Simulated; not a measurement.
**C7H7F: one species, many methods**

How much do the methods differ for C7H7F? The plan is to run it at one geometry with functionals of several rungs and with coupled cluster. The yardstick is the atomisation energy at the CCSD(T) limit.

Method: functionals in def2-TZVPP, the program's frozen cores in correlated methods; program: unnamed code, Gaussian basis.

The runs, in order: LDA (SPW92), PBE-D4, revPBE-D4, BLYP-D4, r2SCAN-D4, B97M-V, PBE0-D4, B3LYP-D4, r2SCANh-D4, r2SCAN0-D4, HSE06-D4, BHLYP-D4, CAM-B3LYP-D4, LC-ωPBE, ωB97X-V, ωB97M-V, B2PLYP, PBE-QIDH; CCSD(T)/def2-SVP; CCSD(T)/def2-TZVPP; MP2/def2-QZVPP; extrapolation to the limit; RPA on PBE.

1 further run of the same task is left out (it didn't finish).

## 1. The relaxed structure

All runs share one geometry, relaxed beforehand with PBE0-D4 in a triple-zeta def2 set.

SMILES `Cc1ccc(F)cc1`, 15 atoms, charge 0, spin multiplicity 1.

Atoms are counted from 1 here; the program's logs count them from 0.

Bond lengths: C1–C2 1.499 Å, C1–H9 1.095 Å, C1–H10 1.092 Å, C1–H11 1.092 Å, C2–C3 1.392 Å, C2–C8 1.392 Å, C3–C4 1.386 Å, C3–H12 1.085 Å, C4–C5 1.380 Å, C4–H13 1.083 Å, C5–F6 1.341 Å, C5–C7 1.380 Å, C7–C8 1.386 Å, C7–H14 1.083 Å, C8–H15 1.085 Å. Angles: C2–C1–H9 111.1°, C2–C1–H10 111.4°, C2–C1–H11 111.4°, H9–C1–H10 107.4°, H9–C1–H11 107.4°, H10–C1–H11 108.1°, C1–C2–C3 121.0°, C1–C2–C8 121.0°, C3–C2–C8 118.0°, C2–C3–C4 121.5°, C2–C3–H12 119.4°, C4–C3–H12 119.1°, C3–C4–C5 118.6°, C3–C4–H13 121.7°, C5–C4–H13 119.7°, C4–C5–F6 119.1°, C4–C5–C7 121.8°, F6–C5–C7 119.1° and more.

Coordinates:

```xyz
15
charge 0, multiplicity 1
C     0.7066   -2.0667    0.4692
C     0.2402   -0.6809    0.1405
C     0.9918    0.4329    0.5029
C     0.5565    1.7205    0.2304
C    -0.6508    1.8866   -0.4171
F    -1.0802    3.1272   -0.6888
C    -1.4251    0.8095   -0.7979
C    -0.9692   -0.4686   -0.5147
H     0.3377   -2.3842    1.4495
H     1.7963   -2.1234    0.4969
H     0.3482   -2.7914   -0.2642
H     1.9416    0.2934    1.0085
H     1.1408    2.5889    0.5087
H    -2.3643    0.9774   -1.3101
H    -1.5701   -1.3211   -0.8138
```

## 2. LDA

This LDA is Slater exchange with PW92 correlation.

The input, in.yaml:

```yaml
crystal:
  periodic: [false, false, false]
  atoms:
    - {symbol: C, position_ang: [0.706643, -2.066741, 0.469171]}
    - {symbol: C, position_ang: [0.240183, -0.680866, 0.140506]}
    - {symbol: C, position_ang: [0.991810, 0.432939, 0.502920]}
    - {symbol: C, position_ang: [0.556483, 1.720514, 0.230360]}
    - {symbol: C, position_ang: [-0.650821, 1.886588, -0.417126]}
    - {symbol: F, position_ang: [-1.080243, 3.127175, -0.688778]}
    - {symbol: C, position_ang: [-1.425053, 0.809496, -0.797856]}
    - {symbol: C, position_ang: [-0.969228, -0.468607, -0.514664]}
    - {symbol: H, position_ang: [0.337745, -2.384205, 1.449514]}
    - {symbol: H, position_ang: [1.796323, -2.123408, 0.496882]}
    - {symbol: H, position_ang: [0.348203, -2.791369, -0.264227]}
    - {symbol: H, position_ang: [1.941649, 0.293352, 1.008500]}
    - {symbol: H, position_ang: [1.140759, 2.588863, 0.508666]}
    - {symbol: H, position_ang: [-2.364336, 0.977422, -1.310119]}
    - {symbol: H, position_ang: [-1.570115, -1.321120, -0.813759]}
basis:
  gaussian: {orbitals: def2-TZVPP}
hamiltonian: {xc: lda}
output: {orbitals: {seedname: orbitals}}
```

The run is started by

```
$ dft run in.yaml --threads 2 --pin off --events-out ev --progress --plain --max-ram 32768MiB --backend cuda --devices 0, --max-vram 18GiB
```

Further steps of the session: PBE-D4 (GGA); revPBE-D4 (GGA); BLYP-D4 (GGA); r2SCAN-D4 (meta-GGA); B97M-V (meta-GGA); PBE0-D4 (hybrid); B3LYP-D4 (hybrid); r2SCANh-D4 (hybrid); r2SCAN0-D4 (hybrid); HSE06-D4 (hybrid); BHLYP-D4 (hybrid); CAM-B3LYP-D4 (range-separated); LC-ωPBE (range-separated); ωB97X-V (range-separated); ωB97M-V (range-separated); B2PLYP (double hybrid); PBE-QIDH (double hybrid); CCSD(T) in def2-SVP; CCSD(T) in def2-TZVPP; MP2 in def2-QZVPP; RPA on PBE orbitals.

Q: Predict the results of all the runs planned. Wanted: atomisation energy, CCSD(T)/CBS; farthest beyond LDA; mean size of error, GGA; mean size of error, meta-GGA; mean size of error, hybrid; mean size of error, range-separated; mean size of error, double hybrid; gap, smallest and largest; T1 diagnostic.

The runs gave:

| quantity | value |
| --- | --- |
| atomisation energy, CCSD(T)/CBS | 6984.2 kJ/mol |
| functionals within 34.9 kJ/mol (0.5 %) | r2SCAN0-D4, ωB97X-V, B2PLYP |
| farthest beyond LDA | PBE-D4 (+286.9 kJ/mol) |
| mean size of error, GGA | 143.9 kJ/mol |
| mean size of error, meta-GGA | 70.2 kJ/mol |
| mean size of error, hybrid | 96.8 kJ/mol |
| mean size of error, range-separated | 44.6 kJ/mol |
| mean size of error, double hybrid | 41.7 kJ/mol |
| gap, smallest and largest | 4.45 eV (LDA (SPW92)), 10.99 eV (LC-ωPBE) |
| T1 diagnostic | 0.0106 |
| triples share of the correlation energy | 4.6 % |

What this shows: The LDA atomisation energy is off by 1143.2 kJ/mol (16 %): it overbinds. PBE-D4 misses by +286.9 kJ/mol. Double hybrids carry the basis error of their MP2 part in triple zeta, and no dispersion term here, so their miss is partly the set-up's. Taken by rung, double hybrid functionals do best (41.7 kJ/mol on average) and GGA ones worst beyond LDA (143.9 kJ/mol). The gap between the best rungs is small, so their order is not settled. The reference freezes the cores and leaves out relativity and excitations past (T), so misses under about 34.9 kJ/mol can't be ranked. Hartree-Fock recovers 74 % of the binding; the rest is correlation. CCSD(T) in def2-SVP is off by -235.6 kJ/mol, so the small basis spoils what the method gains. Orbital gaps span 4.4 to 11.0 eV; exact exchange widens them. Against the measured enthalpy of formation, CCSD(T)/CBS is off by +29.7 kJ/mol and PBE-D4 by -257.2 kJ/mol. Left out at every level are anharmonicity, which would lower the calculated values a little, and the spin-orbit lowering of the C, F atoms, which would raise them a little; core-valence correlation, missing in the reference, would lower it. The restricted reference is unstable towards a spin-broken one.

**Sources of the measured values.**

CRC Handbook of Chemistry and Physics reports, for the gas of C7H7F at 298.15 K: enthalpy of formation -147.4 kJ/mol.

Run times: 23 of the runs behind this (inputs of 15 atoms) took 3.7 s to 2.2 min of wall time each (median 8.5 s), on one NVIDIA H100 GPU, with 2 threads of AMD EPYC 7R13. For example: PBE-D4/def2-TZVPP single point, 4.5 s; B97M-V/def2-TZVPP single point, 7 s; PBE0-D4/def2-TZVPP single point, 8 s; CCSD(T)/def2-SVP single point, 9 s; r2SCAN0-D4/def2-TZVPP single point, 11 s; PBE0-D4/def2-TZVP vibrational analysis, 2.2 min. The times give a sense of scale, and aren't a controlled comparison. The hosts and some GPUs were shared with other jobs. The program was a development build.
